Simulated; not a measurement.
# YCl: stress in a strained cell

YCl is deformed so: zz strain of -1 %. What stress and forces result, by LAPW, PAW and all-electron datasets made for the crystal?

Method: DFT PBEsol, scalar-relativistic.

**1. The starting structure**

The structure is trigonal, space group R-3m (No. 166). The conventional cell has a = 3.752 Å, b = 3.752 Å, c = 27.525 Å, α = 90.00°, β = 90.00°, γ = 120.00°. Y (site symmetry 3m) is surrounded by 3 Cl at 2.75 Å. Around Cl (site symmetry 3m) lie 3 Y at 2.75 Å.

Structure file:

```cif
data_structure
_symmetry_space_group_name_H-M 'P 1'
_symmetry_Int_Tables_number 1
_cell_length_a 9.4273
_cell_length_b 9.4273
_cell_length_c 9.4273
_cell_angle_alpha 22.958
_cell_angle_beta 22.958
_cell_angle_gamma 22.958
_cell_volume 111.87
loop_
_atom_site_label
_atom_site_type_symbol
_atom_site_fract_x
_atom_site_fract_y
_atom_site_fract_z
_atom_site_occupancy
Y1 Y 0.21683 0.21683 0.21683 1
Y2 Y 0.78317 0.78317 0.78317 1
Cl1 Cl 0.38830 0.38830 0.38830 1
Cl2 Cl 0.61170 0.61170 0.61170 1
```

Atoms are numbered in the order of the input: Y1, Y2, Cl3, Cl4.

**2. After the deformation**

Space group R-3m before, R-3m after.

**3. LAPW, all electrons**

File input.yaml:

```yaml
crystal:
  lattice:
    - [1.876150623, 1.0831960672, 9.08325]
    - [-1.876150623, 1.0831960672, 9.08325]
    - [0.0, -2.1663921344, 9.08325]
  atoms:
    - { symbol: "Y", position: [0.21683, 0.21683, 0.21683] }
    - { symbol: "Y", position: [0.78317, 0.78317, 0.78317] }
    - { symbol: Cl, position: [0.3883, 0.3883, 0.3883] }
    - { symbol: Cl, position: [0.6117, 0.6117, 0.6117] }
kpoints:
  mp_grid: { grid: [8, 8, 8] }
  band_path:
    path:
      - [0.0, 0.0, 0.0]
      - [0.5, 0.5, 0.5]
      - [0.8238526344, 0.1761473656, 0.5]
      - [0.5, -0.1761473656, 0.1761473656]
      - [0.5, 0.0, 0.0]
      - [0.0, 0.0, 0.0]
      - [0.3380736828, -0.3380736828, 0.0]
      - [0.6619263172, 0.0, 0.3380736828]
      - [0.5, 0.0, 0.5]
    npoints: 5
scf:
  occupations: { method: fermi_dirac, width: 0.02 }
hamiltonian:
  xc: pbesol
  pseudopotentials: { kind: all_electron, lapw: { basis_error: 0.001 } }
output:
  forces: true
  stress: true
  eigenvalues: true
```

Started as:

```
$ dft run input.yaml --threads 1 --pin off --max-ram 4096MiB --backend cpu --events-out ev --progress --plain --runs-dir out
```

The program printed (excerpt; [...] marks lines left out):

```text
LAPW: plane waves up to 7.207 Å⁻¹, error target 1.0e-3 eV per atom; small_component_spin mean_spin; Cl in spheres of 1.290 Å, 15 of its electrons in bands, Dirac shells []; Y in spheres of 1.449 Å, 27 of its electrons in bands, Dirac shells []
[...]
Pseudopotentials: kind: all_electron
Pseudopotential: Y, LAPW, valence charge 27, Koelling and Harmon's equation, gaussian nucleus
Pseudopotential: Cl, LAPW, valence charge 15, Koelling and Harmon's equation, gaussian nucleus
Functional definition: PBEsol
[...]
Crystal: 4 atoms, lattice volume = 110.756 Å³
Basis set: ecut = 197.90460154330603 eV, 723 PW (Γ), FFT grids on a1−a3, a2−a3, a3, exchange–correlation at level 2
Bands: 51, of which v1, the nominal top of the filled ones, is band 42 counted from 1 (41 counted from 0)
Symmetry: 12 space group operations
Space group: R-3m (ITA 166), of the structure as read, at distance tolerance 4.8e-5 Å
k-points: 65 of 512
[...]
SCF iter   1: F=—  HF=-209216.552857 eV  |F-HF|=—  |Δ(HF+E_count)|=         —  Δρ=2.16e-2  dr2=1.98e0  ethr=2.36e-3  ⟨swp⟩=2.0  Hψ=20160  notcnv=0
[...]
the basis was enlarged: its passes take 476.6 KiB over the memory plan, 1 of 1 planned eigensolver slots
[...]
the basis was enlarged: its passes take 518.1 KiB over the memory plan, 1 of 1 planned eigensolver slots
[...]
SCF iter  14: F=-209216.071973 eV  HF=-209216.071973 eV  |F-HF|=6.40e-8  |Δ(HF+E_count)|=   1.95e-7  Δρ=4.16e-6  dr2=5.42e-8  ethr=9.66e-11  ⟨swp⟩=3.0  Hψ=10578  notcnv=0
[...]
the search or the solves at the SCF's close seem to have found levels that the self-consistency loop had missed (the run counts 1). By its estimate they hold under 1e-12 electrons; where the run keeps them, the occupations were computed again with them
NSCF: frozen V_eff on 41 k-points
SCF converged after 14 iterations
Free energy (F): -209216.071973 eV
[...]
E sigma→0 (E₀):  -209216.061576 eV
Entropy (-TS):   -0.020792 eV (-5.198 meV/atom)
Fermi energy:    8.665438 eV
[...]
--- Forces (eV/Å), atoms counted from 1 ---
  atom   1  Y     -0.00000000    -0.00000000     0.15584223
  atom   2  Y     -0.00000000     0.00000000    -0.15584223
  atom   3  Cl     0.00000000     0.00000000    -0.06191983
  atom   4  Cl     0.00000000    -0.00000000     0.06191983
[...]
--- Stress (GPa, compression-positive) ---
       -1.100368       0.000000       0.000000
        0.000000      -1.100368      -0.000000
        0.000000      -0.000000       1.710739
  P = ⅓ Tr σ = -0.1633 GPa (-1.633 kbar)
--- Band table (eV; the first three rows and the last of 65) ---
[...]
```

Wall time 43 s (1 thread of Intel Xeon 6975P-C (Granite Rapids), shared host); peak memory 0.64 GiB.

This run gives: pressure -0.16 GPa; no gap; largest force 0.156 eV/Å.

**4. PAW with frozen cores**

File input.yaml:

```yaml
crystal:
  lattice:
    - [1.876150623, 1.0831960672, 9.08325]
    - [-1.876150623, 1.0831960672, 9.08325]
    - [0.0, -2.1663921344, 9.08325]
  atoms:
    - { symbol: "Y", position: [0.21683, 0.21683, 0.21683] }
    - { symbol: "Y", position: [0.78317, 0.78317, 0.78317] }
    - { symbol: Cl, position: [0.3883, 0.3883, 0.3883] }
    - { symbol: Cl, position: [0.6117, 0.6117, 0.6117] }
kpoints:
  mp_grid: { grid: [8, 8, 8] }
scf:
  occupations: { method: fermi_dirac, width: 0.02 }
hamiltonian:
  xc: pbesol
  pseudopotentials: { kind: paw }
output:
  forces: true
  stress: true
  eigenvalues: true
  efg: { contact_densities: true }
```

Started as:

```
$ dft run input.yaml --threads 1 --pin off --max-ram 4096MiB --backend cpu --events-out ev --progress --plain --runs-dir out
```

The program printed:

```text
basis.fft_grid_basis auto: the FFT boxes are laid along the combinations [[1, 0, -1], [0, 1, -1], [0, 0, 1]] of the cell's own vectors, 3.752, 3.752 and 9.338 Å long. The dense box has 27×27×64 points. Along the cell's own vectors, as sized, it would have 64×64×64, 5.62 times as many. Of the 12 symmetry operations that the crystal satisfies within crystal.symmetry.tolerance (time reversal apart; of a slab, those that keep its plane) the dense box along the cell's own vectors carries 12, and the one as laid loses 8 of those. basis.fft_grid_basis: typed keeps the cell's own vectors: state it where this run's energies or levels are differenced outside the engine with another run's, or held beside a run that keeps those vectors.
Y: output.efg is read without spin–orbit coupling, which moves field gradients at and beside such atoms by some per cent and up to a factor of two; PAW files take it under magnetization.noncollinear and magnetization.spin_orbit
Engine: dft
Pseudopotentials: kind: paw
Pseudopotential: Y, paw, valence charge 11, recommended cutoff 420 eV (normal)
Pseudopotential: Cl, paw, valence charge 7, recommended cutoff 420 eV (normal)
[... 1 set-up line as earlier in the session ...]
  exchange = pbesol_x
  correlation = pbesol_c
Crystal: 4 atoms, lattice volume = 110.756 Å³
Basis set: ecut = 420 eV, 2179 PW (Γ), FFT grids on a1−a3, a2−a3, a3, exchange–correlation on 54×54×128 points (8 copies of the dense FFT grid, shifted against one another)
Bands: 22, of which v1, the nominal top of the filled ones, is band 18 counted from 1 (17 counted from 0)
[... 2 set-up lines as earlier in the session ...]
k-points: 65 of 512
Non-local potential: Y, projectors of the file, l = 0: 3, l = 1: 2, l = 2: 2, l = 3: 1
Non-local potential: Cl, projectors of the file, l = 0: 2, l = 1: 2, l = 2: 2
PAW form: soft (Blöchl's): semilocal exchange-correlation on the pseudo side does not see the compensation charge
PAW frozen core: Y, regenerated for the run's functional, and the local potential with it (the file was generated under x = pbe(κ = 0.804, μ = 0.2195149727645171), c = pbe(β = 0.06672455060314922))
PAW frozen core: Cl, regenerated for the run's functional, and the local potential with it (the file was generated under x = pbe(κ = 0.804, μ = 0.2195149727645171), c = pbe(β = 0.06672455060314922))
PAW one-centre angular grid: Y, 590 points (default); XC on 64 Gauss nodes
PAW one-centre angular grid: Cl, 110 points (default); XC on 64 Gauss nodes
Initial density: superposition of atomic densities (neutral atoms: chi_scale 0, normalization atom), corrected by the library's trained network
Initial wavefunctions: pseudopotential atomic-orbital guess
Functional: x = pbesol(κ = 0.804, μ = 0.12345679012345678), c = pbesol(β = 0.046)
SCF iter   1: F=—  HF=-9717.648767 eV  |F-HF|=—  |Δ(HF+E_count)|=         —  Δρ=3.84e-3  dr2=2.01e-2  ethr=1.77e-3  ⟨swp⟩=6.3  Hψ=6440  notcnv=0
preconditioner: auto → LDOS  [metal: Δε(μ)=0.002 eV  Ē_g=5.679 eV  σ=0.020 eV  W_gap=0.02  n_scr=30 (ndim 8)  ℏωp=14.1 eV  f_vac=0.035  D(μ)=16.65/eV (n_scr^D=260)  β→1.0]
SCF iter   2: F=—  HF=-9717.645831 eV  |F-HF|=—  |Δ(HF+E_count)|=   2.94e-3  Δρ=1.47e-3  dr2=1.94e-3  ethr=5.58e-5  ⟨swp⟩=2.1  Hψ=2866  notcnv=0
SCF iter   3: F=—  HF=-9717.645901 eV  |F-HF|=—  |Δ(HF+E_count)|=   7.01e-5  Δρ=4.03e-4  dr2=2.87e-4  ethr=5.39e-6  ⟨swp⟩=2.0  Hψ=2614  notcnv=0
SCF iter   4: F=—  HF=-9717.645856 eV  |F-HF|=—  |Δ(HF+E_count)|=   4.53e-5  Δρ=1.34e-4  dr2=2.04e-5  ethr=7.96e-7  ⟨swp⟩=2.0  Hψ=2449  notcnv=0
SCF iter   5: F=—  HF=-9717.645854 eV  |F-HF|=—  |Δ(HF+E_count)|=   2.18e-6  Δρ=2.51e-5  dr2=2.55e-6  ethr=5.67e-8  ⟨swp⟩=2.0  Hψ=2327  notcnv=0
SCF iter   6: F=—  HF=-9717.645854 eV  |F-HF|=—  |Δ(HF+E_count)|=   3.96e-8  Δρ=1.13e-5  dr2=8.62e-7  ethr=7.08e-9  ⟨swp⟩=2.6  Hψ=2340  notcnv=0
SCF iter   7: F=—  HF=-9717.645854 eV  |F-HF|=—  |Δ(HF+E_count)|=   5.67e-8  Δρ=8.93e-6  dr2=2.76e-7  ethr=2.39e-9  ⟨swp⟩=2.0  Hψ=1718  notcnv=0
SCF iter   8: F=-9717.645853 eV  HF=-9717.645854 eV  |F-HF|=4.87e-8  |Δ(HF+E_count)|=   5.74e-8  Δρ=4.33e-6  dr2=6.59e-8  ethr=2.78e-10  ⟨swp⟩=4.0  Hψ=4755  notcnv=0
SCF 1 converged in 8 iterations: F = -9717.645853 eV  dr2 = 6.59e-8
SCF converged after 8 iterations
Free energy (F): -9717.645853 eV
Harris-Foulkes:  -9717.645854 eV  (|F-HF|=4.87e-8)
Internal energy: -9717.625048 eV  (E = F + TS)
E sigma→0 (E₀):  -9717.635451 eV
Entropy (-TS):   -0.020806 eV (-5.201 meV/atom)
Fermi energy:    7.542160 eV
--- Per-component energies (eV) ---
  E_band       = -298.658184
  E_kinetic    = 932.399797
  E_local      = -1916.613133  (includes V_loc(G=0)·N_el)
  E_nonlocal   = 160.533726
  E_hartree    = 634.068392
  E_xc         = -555.626153
  E_vxc        = -639.415040  (∫ρ·V_xc dr)
  E_paw        = -6830.395240  (= ΣΔE_a)
  E_vpaw       = -103.704045  (= ΣTr[D̂ρ^β])
  E_aug_tail   = 0.000192  (compensation charges beyond the density's cutoff)
  E_ewald      = -2142.447039
  E_core_change = 0.454410  (= ΣΔE_core)
  E_smearing   = -0.020806  (= −TS)
  E_closure    = -0.000000  (closes the sum)
  Σ components = -9717.645853   (vs F -9717.645853, Δ=0.00e0)
--- Forces (eV/Å), atoms counted from 1 ---
  atom   1  Y      0.00000000     0.00000000     0.15735703
  atom   2  Y      0.00000000    -0.00000000    -0.15735703
  atom   3  Cl     0.00000000     0.00000000    -0.06030278
  atom   4  Cl     0.00000000    -0.00000000     0.06030278
  max |Σ_I F_I| component: 3.47e-17 eV/Å
--- Stress (GPa, compression-positive) ---
       -1.103786       0.000000       0.000000
        0.000000      -1.103786      -0.000000
        0.000000      -0.000000       1.703448
  P = ⅓ Tr σ = -0.1680 GPa (-1.680 kbar)
--- PAW observables at the nuclei: V_zz in 10²¹ V/m², potentials from the cell's mean, atoms counted from 1 ---
  atom   1  Y  V_zz =    -3.366231   η = 0.0000   by run symmetry: allowed
            electrostatic potential = -5712.271684 V   contact ρ = 443154.081047 e/Å³
  atom   2  Y  V_zz =    -3.366231   η = 0.0000   by run symmetry: allowed
            electrostatic potential = -5712.271684 V   contact ρ = 443154.081047 e/Å³
  atom   3  Cl V_zz =    -0.691048   η = 0.0000   by run symmetry: allowed
            electrostatic potential = -1775.759520 V   contact ρ = 24017.756276 e/Å³
  atom   4  Cl V_zz =    -0.691048   η = 0.0000   by run symmetry: allowed
            electrostatic potential = -1775.759520 V   contact ρ = 24017.756276 e/Å³
--- Band table (eV; the first three rows and the last of 65) ---
  k-point 0: bands = ["-35.1307", "-35.0869", "-15.3759", "-15.0667", "-15.0356", "-15.0356", "-14.9766", "-14.9766", "-9.0791", "-8.8637", "1.5793", "2.6262", "3.2178", "3.2178", "3.3422", "3.3422", "5.5326", "7.6454", "9.2791", "9.2791", "9.6237", "9.8574"]
  k-point 1: bands = ["-35.1254", "-35.0845", "-15.3526", "-15.1395", "-15.0497", "-15.0356", "-15.0053", "-14.9842", "-9.0332", "-8.8387", "1.7183", "2.6784", "2.9581", "3.0065", "3.1681", "3.3120", "5.7971", "7.5598", "8.8113", "9.3566", "9.6612", "9.9765"]
  k-point 2: bands = ["-35.1120", "-35.0793", "-15.3054", "-15.2553", "-15.1548", "-15.0823", "-15.0036", "-14.9998", "-8.9241", "-8.7809", "1.9682", "2.3441", "2.4808", "2.8566", "3.0579", "3.2236", "6.2238", "7.4614", "8.0968", "9.3009", "9.6202", "10.3972"]
  k-point 64: bands = ["-35.1307", "-35.0869", "-15.3744", "-15.0685", "-15.0356", "-15.0356", "-14.9766", "-14.9766", "-9.0539", "-8.8896", "1.7569", "2.3308", "3.2475", "3.2475", "3.3113", "3.3113", "5.9335", "7.3378", "9.2382", "9.2382", "9.4836", "9.9143"]
```

Wall time 4.8 s (1 thread of Intel Xeon 6975P-C (Granite Rapids), shared host); peak memory 0.54 GiB.

In short: pressure -0.17 GPa; no gap; largest force 0.157 eV/Å; Vzz Y1 -3.37 (η = 0.00), Cl3 -0.69 (η = 0.00) (10²¹ V/m²).

(Part 1 of 2 ends here.)
